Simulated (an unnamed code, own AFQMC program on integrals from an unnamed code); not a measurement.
**WGe (singlet): quantum Monte Carlo beside coupled cluster, def2-SVP**

How near does AFQMC come to the top of the ladder for WGe (singlet)?

Program: unnamed code, Gaussian basis, and an in-house AFQMC program on its integrals; all values are calculated. Level of theory: def2-SVP, frozen cores. These are calculated values, not measurements.

The runs, in order: PBE (unrestricted); r2SCAN (unrestricted); PBE0 (unrestricted); B3LYP (unrestricted); wB97M-V (unrestricted); B2PLYP (unrestricted); CCSD(T) on RHF; CCSDT(Q) on RHF; Phaseless AFQMC, CISD trial on RHF; Phaseless AFQMC, single-determinant trial on RHF; UHF; CCSD(T) on UHF; Phaseless AFQMC, CISD trial on UHF; Phaseless AFQMC, single-determinant trial on UHF; Free-projection AFQMC, CISD trial on UHF.

2 further runs of the same task are left out: 2 that didn't finish.

## Step 1: The geometry

The geometry is a PBE0/def2-TZVP stationary point (not a proven minimum). No spin-orbit coupling is included. Elements past krypton take def2 core potentials. The filled d shell of Ge may be among the frozen orbitals whatever the setting's name suggests; the logs give the count.

2 atoms, charge 0, spin multiplicity 1.

Atoms are counted from 1 here; the program's logs count them from 0.

Bond lengths: W1–Ge2 2.245 Å.

## Step 2: PBE (unrestricted)

Input file in.yaml:

```yaml
crystal:
  periodic: [false, false, false]
  atoms:
    - {symbol: W, position_ang: [0.000000, 0.000000, 0.000000]}
    - {symbol: Ge, position_ang: [0.000000, 0.000000, 2.245375]}
basis:
  gaussian: {orbitals: def2-SVP}
magnetization: {spin_polarized: true, initial_magnetization: 0}
hamiltonian: {xc: {name: PBE}}
output: {orbitals: {seedname: orbitals}}
```

Run with:

```console
$ dft run in.yaml --threads 1 --pin off --events-out ev --progress --plain --max-ram 1843MiB
```

The log of the run:

```text
Functional definition: PBE
  name "PBE"
  cite "Perdew, Burke & Ernzerhof, Phys. Rev. Lett. 77, 3865 (1996) doi:10.1103/PhysRevLett.77.3865"
  parent pbe
  parameter kappa = 0.804
  parameter beta = 0.06672455060314922
  exchange = pbe_x(kappa = kappa, mu = beta*pi^2/3)
  correlation = pbe_c(beta = beta)
658 factors; their error is unknown
mean field evaluation 1: about -58321.5975 eV, gradient 2.1e1 eV
mean field evaluation 2: about -58315.3663 eV, gradient 3.5e1 eV
mean field evaluation 4: about -58321.1548 eV, gradient 2.2e1 eV
mean field evaluation 8: about -58323.7748 eV, gradient 3.3e0 eV
mean field evaluation 16: about -58324.4214 eV, gradient 2.3e0 eV
mean field evaluation 32: about -58324.6637 eV, gradient 9.1e-2 eV
mean field evaluation 64: about -58324.6560 eV, gradient 7.1e-3 eV
mean field evaluation 96: about -58324.2964 eV, gradient 3.6e-2 eV
mean field evaluation 128: about -58324.2989 eV, gradient 3.7e-1 eV
mean field evaluation 160: about -58320.3670 eV, gradient 1.6e1 eV
mean field evaluation 192: about -58324.1969 eV, gradient 2.5e0 eV
mean field -58324.66393880 eV, -2143.3918658736 hartree, gradient 6.1e-6 eV, S^2 1.215783; 17 other end points of the search recorded, 0 dependent functions left out
reference -58324.66396770 eV, -2143.3918669360 hartree; 23, 23 occupied and 41, 41 virtual orbitals, 658 factors
Total energy: -58324.66396770 eV, -2143.3918669360 hartree
```

Wall time 51 s (1 thread of Arm Neoverse V1, shared host).

From the report: ⟨S²⟩ of the determinant 1.216 (pure singlet: 0.00). The determinant is far from a pure spin state, so its energy mixes those of several spin states (harmless only where they are near-degenerate, as at dissociation).

## Step 3: r2SCAN (unrestricted)

in.yaml: that of step 2 with these lines changed.

```diff
@@ -8,3 +8,2 @@
 magnetization: {spin_polarized: true, initial_magnetization: 0}
-hamiltonian: {xc: {name: PBE}}
-output: {orbitals: {seedname: orbitals}}
+hamiltonian: {xc: {name: r2SCAN}}
```

Same command.

The log of the run (excerpt; [...] marks lines left out):

```text
Functional definition: r2SCAN
  name "r2SCAN"
  cite "Furness, Kaplan, Ning, Perdew & Sun, J. Phys. Chem. Lett. 11, 8208 (2020) doi:10.1021/acs.jpclett.0c02405"
  cite "Furness, Kaplan, Ning, Perdew & Sun, J. Phys. Chem. Lett. 11, 9248 (2020) doi:10.1021/acs.jpclett.0c03077"
  parent r2scan
[...]
658 factors; their error is unknown
[...]
mean field -58332.65207409 eV, -2143.6854244313 hartree, gradient 3.7e-6 eV, S^2 1.423865; 19 other end points of the search recorded, 0 dependent functions left out
reference -58332.65209032 eV, -2143.6854250275 hartree; 23, 23 occupied and 41, 41 virtual orbitals, 658 factors
Total energy: -58332.65209032 eV, -2143.6854250275 hartree
```

Wall time 3.5 min (1 thread of Arm Neoverse V1, shared host).

From the report: ⟨S²⟩ of the determinant 1.424 (pure singlet: 0.00). The determinant is far from a pure spin state, so its energy mixes those of several spin states (harmless only where they are near-degenerate, as at dissociation).

## Step 4: PBE0 (unrestricted)

in.yaml: that of step 3 with these lines changed.

```diff
@@ -8,2 +8,3 @@
 magnetization: {spin_polarized: true, initial_magnetization: 0}
-hamiltonian: {xc: {name: r2SCAN}}
+hamiltonian: {xc: {name: PBE0}}
+output: {orbitals: {seedname: orbitals}}
```

Same command.

The log of the run (excerpt; [...] marks lines left out):

```text
Functional definition: PBE0
  name "PBE0"
  cite "Adamo & Barone, J. Chem. Phys. 110, 6158 (1999) doi:10.1063/1.478522"
  cite "Perdew, Burke & Ernzerhof, Phys. Rev. Lett. 77, 3865 (1996) doi:10.1103/PhysRevLett.77.3865"
  parent pbe
[...]
630 factors; integrals over basis functions are off by at most 6.1e-4 eV
[...]
mean field -58324.33681518 eV, -2143.3798443025 hartree, gradient 9.6e-6 eV, S^2 1.195868; 10 other end points of the search recorded, 0 dependent functions left out
reference -58324.33683694 eV, -2143.3798451023 hartree; 23, 23 occupied and 41, 41 virtual orbitals, 630 factors
Total energy: -58324.33683694 eV, -2143.3798451023 hartree
```

Wall time 19 s (1 thread of Arm Neoverse V1, shared host).

From the report: ⟨S²⟩ of the determinant 1.196 (pure singlet: 0.00). The determinant is far from a pure spin state, so its energy mixes those of several spin states (harmless only where they are near-degenerate, as at dissociation).

## Step 5: B3LYP (unrestricted)

in.yaml: that of step 4 with these lines changed.

```diff
@@ -8,3 +8,2 @@
 magnetization: {spin_polarized: true, initial_magnetization: 0}
-hamiltonian: {xc: {name: PBE0}}
-output: {orbitals: {seedname: orbitals}}
+hamiltonian: {xc: {name: B3LYP}}
```

Same command.

The log of the run (excerpt; [...] marks lines left out):

```text
Functional definition: B3LYP
  name "B3LYP"
  cite "Stephens, Devlin, Chabalowski & Frisch, J. Phys. Chem. 98, 11623 (1994) doi:10.1021/j100096a001"
  cite "Becke, Phys. Rev. A 38, 3098 (1988) doi:10.1103/PhysRevA.38.3098"
  cite "Lee, Yang & Parr, Phys. Rev. B 37, 785 (1988) doi:10.1103/PhysRevB.37.785"
  cite "Vosko, Wilk & Nusair, Can. J. Phys. 58, 1200 (1980) doi:10.1139/p80-159"
[...]
630 factors; integrals over basis functions are off by at most 6.1e-4 eV
[...]
mean field -58333.83481254 eV, -2143.7288892673 hartree, gradient 3.5e-6 eV, S^2 1.082520; 17 other end points of the search recorded, 0 dependent functions left out
reference -58333.83498907 eV, -2143.7288957548 hartree; 23, 23 occupied and 41, 41 virtual orbitals, 630 factors
Total energy: -58333.83498907 eV, -2143.7288957548 hartree
```

It took 46 s on 1 thread of Arm Neoverse V1, shared host.

From the report: ⟨S²⟩ of the determinant 1.083 (pure singlet: 0.00). The determinant is far from a pure spin state, so its energy mixes those of several spin states (harmless only where they are near-degenerate, as at dissociation).

## Step 6: wB97M-V (unrestricted)

in.yaml: that of step 5 with these lines changed.

```diff
@@ -8,2 +8,3 @@
 magnetization: {spin_polarized: true, initial_magnetization: 0}
-hamiltonian: {xc: {name: B3LYP}}
+hamiltonian: {xc: {name: wB97M-V}}
+output: {orbitals: {seedname: orbitals}}
```

Same command.

The log of the run (excerpt; [...] marks lines left out):

```text
Functional definition: wB97M-V
  name "wB97M-V"
  cite "Mardirossian & Head-Gordon, J. Chem. Phys. 144, 214110 (2016) doi:10.1063/1.4952647"
  cite "Becke, J. Chem. Phys. 107, 8554 (1997) doi:10.1063/1.475007"
  cite "Vydrov & Van Voorhis, J. Chem. Phys. 133, 244103 (2010) doi:10.1063/1.3521275"
  # Of w^i u^j: cxij and so on, Table III.
[...]
  gx(w, u) = 1 - cx + cx01*u + cx10*w
  gss(w, u) = css00 + css04*u^4 + css10*w + css20*w^2 + css43*w^4*u^3
  gos(w, u) = cos00 + cos10*w + (cos20 + cos21*u)*w^2 + (cos60 + cos61*u)*w^6
[...]
      + integral(e_c_pw_mod_opposite_spin*gos(b97_w_opposite, b97_u_opposite)) + vv10(b, c)
630 factors; integrals over basis functions are off by at most 6.1e-4 eV
155 factors; integrals over basis functions are off by at most 6.8e-4 eV
[...]
mean field -58325.85864029 eV, -2143.4357703435 hartree, gradient 5.0e-6 eV, S^2 0.958211; 7 other end points of the search recorded, 0 dependent functions left out
reference -58325.85867384 eV, -2143.4357715765 hartree; 23, 23 occupied and 41, 41 virtual orbitals, 630 factors
Total energy: -58325.85867384 eV, -2143.4357715765 hartree
```

Run time: 70 s. Hardware: 1 thread of Arm Neoverse V1, shared host; peak memory 0.34 GiB.

From the report: ⟨S²⟩ of the determinant 0.958 (pure singlet: 0.00). The determinant is far from a pure spin state, so its energy mixes those of several spin states (harmless only where they are near-degenerate, as at dissociation).

## Step 7: B2PLYP (unrestricted)

in.yaml: that of step 6 with these lines changed.

```diff
@@ -8,3 +8,3 @@
 magnetization: {spin_polarized: true, initial_magnetization: 0}
-hamiltonian: {xc: {name: wB97M-V}}
-output: {orbitals: {seedname: orbitals}}
+hamiltonian: {xc: {name: B2PLYP}}
+correlation: {electrons: outside_noble_gas}
```

The command is unchanged.

The log of the run (excerpt; [...] marks lines left out):

```text
Functional definition: B2PLYP
  name "B2PLYP"
  cite "Grimme, J. Chem. Phys. 124, 034108 (2006) doi:10.1063/1.2148954"
  cite "Becke, Phys. Rev. A 38, 3098 (1988) doi:10.1103/PhysRevA.38.3098"
  cite "Lee, Yang & Parr, Phys. Rev. B 37, 785 (1988) doi:10.1103/PhysRevB.37.785"
[...]
630 factors; integrals over basis functions are off by at most 6.1e-4 eV
[...]
mean field -58312.61467649 eV, -2142.9490636513 hartree, gradient 3.0e-6 eV, S^2 1.494537; 19 other end points of the search recorded, 0 dependent functions left out
18 core orbitals not correlated: weight in the atoms' cores, before any rotation towards them, 0.999 or more for the frozen orbitals, at most 0.001 for the correlated occupied ones
reference -58312.61478805 eV, -2142.9490677508 hartree; 5, 5 occupied and 41, 41 virtual orbitals, 630 factors
second order -8.53361097 eV of doubles, -0.00000000 eV of singles
Total energy: -58314.91886301 eV, -2143.0337409440 hartree
```

Wall time 84 s (1 thread of Arm Neoverse V1, shared host).

From the report: ⟨S²⟩ of the determinant 1.495 (pure singlet: 0.00). The determinant is far from a pure spin state, so its energy mixes those of several spin states (harmless only where they are near-degenerate, as at dissociation).

## Step 8: CCSD(T) on RHF

Input file in.yaml:

```yaml
crystal:
  periodic: [false, false, false]
  atoms:
    - {symbol: W, position_ang: [0.000000, 0.000000, 0.000000]}
    - {symbol: Ge, position_ang: [0.000000, 0.000000, 2.245375]}
basis:
  gaussian: {orbitals: def2-SVP}
magnetization: {spin_polarized: false}
correlation: {method: ccsd_t, electrons: outside_noble_gas, hamiltonian_folder: ham}
```

Same command.

The log of the run (excerpt; [...] marks lines left out):

```text
Functional definition: HF
  name "HF"
  cite "Fock, Z. Phys. 61, 126 (1930) doi:10.1007/BF01340294"
  parent pbe
[...]
630 factors; integrals over basis functions are off by at most 6.1e-4 eV
[...]
mean field -58266.87854428 eV, -2141.2682917936 hartree, gradient 2.7e-6 eV, S^2 0.000000; 21 other end points of the search recorded, 0 dependent functions left out; unrestricted orbitals would lower it
determinant -58266.87854428 eV, -2141.2682917936 hartree, with singles and doubles -58274.13937796 eV, -2141.5351225097 hartree
determinant -58266.86051639 eV, -2141.2676292808 hartree, with singles and doubles -58274.17855865 eV, -2141.5365623735 hartree
determinant -58266.59607921 eV, -2141.2579113938 hartree, with singles and doubles -58273.62829740 eV, -2141.5163406456 hartree
determinant -58265.94461701 eV, -2141.2339705992 hartree, with singles and doubles -58272.18123773 eV, -2141.4631621834 hartree
determinant -58265.84971465 eV, -2141.2304830018 hartree, with singles and doubles -58272.15595691 eV, -2141.4622331304 hartree
determinant -58266.87854428 eV, -2141.2682917936 hartree, with singles and doubles -58274.20064660 eV, -2141.5373740908 hartree
determinant -58266.86051639 eV, -2141.2676292808 hartree, with singles and doubles -58274.22539375 eV, -2141.5382835315 hartree
[...]
unrestricted determinant -58268.98366423 eV, -2141.3456535249 hartree, S^2 3.2458
18 core orbitals not correlated: weight in the atoms' cores, before any rotation towards them, 0.999 or more for the frozen orbitals, at most 0.001 for the correlated occupied ones
reference -58266.86051639 eV, -2141.2676292808 hartree; 5, 5 occupied and 41, 41 virtual orbitals, 630 factors
second order -7.42109788 eV of doubles, -0.00000000 eV of singles
cycle   1  -7.36487688 eV  change    4.8e-7 eV  update   1.8e-6
perturbative correction -0.76090868 eV, -0.0279628781 hartree
Total energy: -58274.98630195 eV, -2141.5662463921 hartree
```

Wall time 28 s (1 thread of Arm Neoverse V1, shared host).

From the report: correlation -8.1258 eV; T1 0.045; largest double amplitude 0.18.

This run also writes the integrals to the folder ham.

## Step 9: CCSDT(Q) on RHF

in.yaml: that of step 8 with these lines changed.

```diff
@@ -8,2 +8,2 @@
 magnetization: {spin_polarized: false}
-correlation: {method: ccsd_t, electrons: outside_noble_gas, hamiltonian_folder: ham}
+correlation: {method: ccsdt_q, electrons: outside_noble_gas}
```

Same command.

The log of the run (excerpt; [...] marks lines left out):

```text
Functional definition: HF
  name "HF"
  cite "Fock, Z. Phys. 61, 126 (1930) doi:10.1007/BF01340294"
  parent pbe
[...]
1077 factors; integrals over basis functions are off by at most 1.5e-7 eV
[...]
mean field -58266.87863785 eV, -2141.2682952322 hartree, gradient 2.2e-6 eV, S^2 0.000000; 19 other end points of the search recorded, 0 dependent functions left out; unrestricted orbitals would lower it
[...]
determinant -58266.87863785 eV, -2141.2682952322 hartree, with singles and doubles -58274.13947277 eV, -2141.5351259937 hartree
determinant -58266.86061279 eV, -2141.2676328233 hartree, with singles and doubles -58274.17865103 eV, -2141.5365657685 hartree
determinant -58266.59616404 eV, -2141.2579145112 hartree, with singles and doubles -58273.62838139 eV, -2141.5163437321 hartree
[...]
determinant -58265.84979007 eV, -2141.2304857735 hartree, with singles and doubles -58272.15604560 eV, -2141.4622363899 hartree
determinant -58266.87863785 eV, -2141.2682952322 hartree, with singles and doubles -58274.20074130 eV, -2141.5373775707 hartree
determinant -58266.86061279 eV, -2141.2676328233 hartree, with singles and doubles -58274.22548807 eV, -2141.5382869980 hartree
[...]
unrestricted determinant -58268.98374763 eV, -2141.3456565898 hartree, S^2 3.2457
18 core orbitals not correlated: weight in the atoms' cores, before any rotation towards them, 0.999 or more for the frozen orbitals, at most 0.001 for the correlated occupied ones
reference -58266.86061279 eV, -2141.2676328233 hartree; 5, 5 occupied and 41, 41 virtual orbitals, 1077 factors
second order -7.42112698 eV of doubles, -0.00000000 eV of singles
cycle   1  -6.46779548 eV  change    9.5e-1 eV  update   2.2e-1
[...]
cycle  31  -8.18213581 eV  change    2.8e-7 eV  update   3.6e-7
perturbative correction -0.20049781 eV, -0.0073681588 hartree
Total energy: -58275.24324641 eV, -2141.5756889269 hartree
```

Run time: 56 s. Hardware: 1 thread of Arm Neoverse V1, shared host; peak memory 0.3 GiB.

From the report: correlation -8.3826 eV; T1 0.047; largest double amplitude 0.32.

## Step 10: Phaseless AFQMC, CISD trial on RHF

It reads the integrals that the CCSD(T) run on this determinant wrote.

Run with:

```console
$ afqmc ham --method phaseless --trial cisd --walkers 60 --populations 1 --least-time 40 --time-step 0.005 --steps-per-block 50 --equilibration-blocks 40 --max-blocks 300 --target-error 0.00038 --factor-cut 1e-05 --seed 4479 --release-times 0.24,0.51,0.99,1.62,2.4 --release-step 0.03 --release-every 4 --taylor-order 6
```

The log of the run:

```text
orbitals 46  electrons 5 5  factors 394 of 630
reference energy -2141.26762928 Eh
CCSD correlation -0.27065413 Eh in 17 cycles, weight of the determinant in the CISD state 0.7155
energy of the start -2141.538283 Eh
 block  time / (1/Eh)  mean weight  energy / Eh
     1     0.250  0.9993  -2141.532476
     2     0.500  1.0002  -2141.532042
     3     0.750  1.0010  -2141.534910
     4     1.000  0.9994  -2141.539863
     5     1.250  0.9996  -2141.541821
     6     1.500  1.0004  -2141.547359
     7     1.750  1.0014  -2141.548498
     8     2.000  1.0000  -2141.547938
     9     2.250  1.0010  -2141.548445
    10     2.500  0.9988  -2141.558347
    17     4.250  1.0010  -2141.554305
    25     6.250  0.9993  -2141.563448
    33     8.250  1.0002  -2141.567437
    41    10.250  1.0000  -2141.556928
    49    12.250  1.0006  -2141.566353
    57    14.250  1.0005  -2141.552402
    65    16.250  1.0018  -2141.579797
    73    18.250  0.9998  -2141.548334
    81    20.250  0.9987  -2141.586046
    89    22.250  1.0015  -2141.557734
    97    24.250  0.9997  -2141.547698
   105    26.250  1.0000  -2141.571738
   113    28.250  1.0006  -2141.567516
   121    30.250  0.9984  -2141.561541
   129    32.250  1.0026  -2141.566191
   137    34.250  0.9996  -2141.557858
   145    36.250  1.0013  -2141.604093
   153    38.250  1.0014  -2141.543370
   161    40.250  1.0017  -2141.565899
   169    42.250  1.0006  -2141.565352
   177    44.250  0.9983  -2141.555273
   185    46.250  0.9979  -2141.573705
   193    48.250  1.0002  -2141.615412
   201    50.250  0.9985  -2141.569168
   209    52.250  0.9995  -2141.536446
   217    54.250  0.9964  -2141.552025
   225    56.250  0.9986  -2141.538116
   233    58.250  0.9974  -2141.541896
   241    60.250  1.0012  -2141.556413
   249    62.250  1.0014  -2141.561899
   257    64.250  1.0008  -2141.552363
   265    66.250  1.0003  -2141.574945
   273    68.250  1.0000  -2141.557464
   281    70.250  1.0019  -2141.553105
   289    72.250  1.0013  -2141.543680
   297    74.250  1.0008  -2141.573072
   305    76.250  1.0006  -2141.571658
   313    78.250  1.0005  -2141.621080
   321    80.250  1.0017  -2141.541750
   329    82.250  1.0023  -2141.552397
   337    84.250  1.0004  -2141.538589
blocks merged  error / Eh  count
     1  0.000960  300
     2  0.001222  150
     4  0.001517  75
     8  0.001682  37
    16  0.001565  18
    32  0.001502  9
released: time / (1/Eh)  energy / Eh  error  mean overlap
  0.24  -2141.564003  0.001679  0.9949
  0.51  -2141.563176  0.001646  1.0091
  0.99  -2141.563909  0.001847  1.0203
  1.62  -2141.567327  0.003127  0.9987
  2.40  -2141.572618  0.005003  0.9764
energy -2141.562034 +/- 0.001682 Eh
```

Energy -58274.8717 ± 0.0458 eV. The run doesn't count as converged. Caveats: constraint bias not in the error; error above the target.

## Step 11: Phaseless AFQMC, single-determinant trial on RHF

It reads the integrals that the CCSD(T) run on this determinant wrote.

Run with:

```console
$ afqmc ham --method phaseless --trial hf --walkers 120 --populations 1 --least-time 40 --time-step 0.005 --steps-per-block 20 --equilibration-blocks 160 --max-blocks 600 --target-error 0.00114 --factor-cut 1e-05 --seed 1644 --taylor-order 6
```

The log of the run:

```text
orbitals 46  electrons 5 5  factors 394 of 630
reference energy -2141.26762928 Eh
CCSD correlation -0.27065413 Eh in 17 cycles, weight of the determinant in the CISD state 0.7155
energy of the start -2141.267629 Eh
 block  time / (1/Eh)  mean weight  energy / Eh
     1     0.100  1.0015  -2141.307431
     2     0.200  1.0005  -2141.343545
     3     0.300  1.0012  -2141.360744
     4     0.400  1.0013  -2141.381512
     5     0.500  1.0026  -2141.416494
     6     0.600  1.0013  -2141.417874
     7     0.700  0.9993  -2141.435870
     8     0.800  1.0011  -2141.462325
     9     0.900  1.0006  -2141.488744
    10     1.000  1.0011  -2141.482314
    20     2.000  1.0011  -2141.531695
    39     3.900  1.0005  -2141.671318
    58     5.800  0.9988  -2141.552130
    77     7.700  0.9997  -2141.541441
    96     9.600  1.0001  -2141.554418
   115    11.500  0.9989  -2141.529195
   134    13.400  1.0012  -2141.579107
   153    15.300  0.9995  -2141.579179
   172    17.200  0.9996  -2141.531744
   191    19.100  0.9981  -2141.548951
   210    21.000  1.0013  -2141.615162
   229    22.900  0.9981  -2141.550539
   248    24.800  1.0007  -2141.570590
   267    26.700  0.9991  -2141.542241
   286    28.600  1.0010  -2141.555462
   305    30.500  1.0014  -2141.535231
   324    32.400  1.0016  -2141.566377
   343    34.300  0.9992  -2141.575152
   362    36.200  1.0015  -2141.580816
   381    38.100  0.9986  -2141.582087
   400    40.000  0.9987  -2141.556134
   419    41.900  0.9988  -2141.532799
   438    43.800  1.0019  -2141.539038
   457    45.700  1.0006  -2141.595765
   476    47.600  0.9996  -2141.559222
   495    49.500  1.0012  -2141.555429
   514    51.400  0.9995  -2141.539925
   533    53.300  1.0011  -2141.541430
   552    55.200  0.9987  -2141.506106
   571    57.100  1.0027  -2141.566105
   590    59.000  1.0010  -2141.544786
   609    60.900  0.9985  -2141.584818
   628    62.800  0.9991  -2141.541294
   647    64.700  0.9991  -2141.521846
   666    66.600  1.0019  -2141.538871
   685    68.500  0.9999  -2141.551634
   704    70.400  0.9997  -2141.654529
   723    72.300  0.9985  -2141.592410
   742    74.200  1.0004  -2141.558079
blocks merged  error / Eh  count
     1  0.001775  600
     2  0.002390  300
     4  0.003124  150
     8  0.003862  75
    16  0.004777  37
    32  0.005598  18
    64  0.006772  9
energy -2141.559746 +/- 0.005598 Eh
```

Energy -58274.8094 ± 0.1523 eV. The run doesn't count as converged. Caveats: constraint bias not in the error; error above the target. The error still grows with block length (0.1300 to 0.1843 eV), so the bar may be too small.

[end of part 1 of 2]
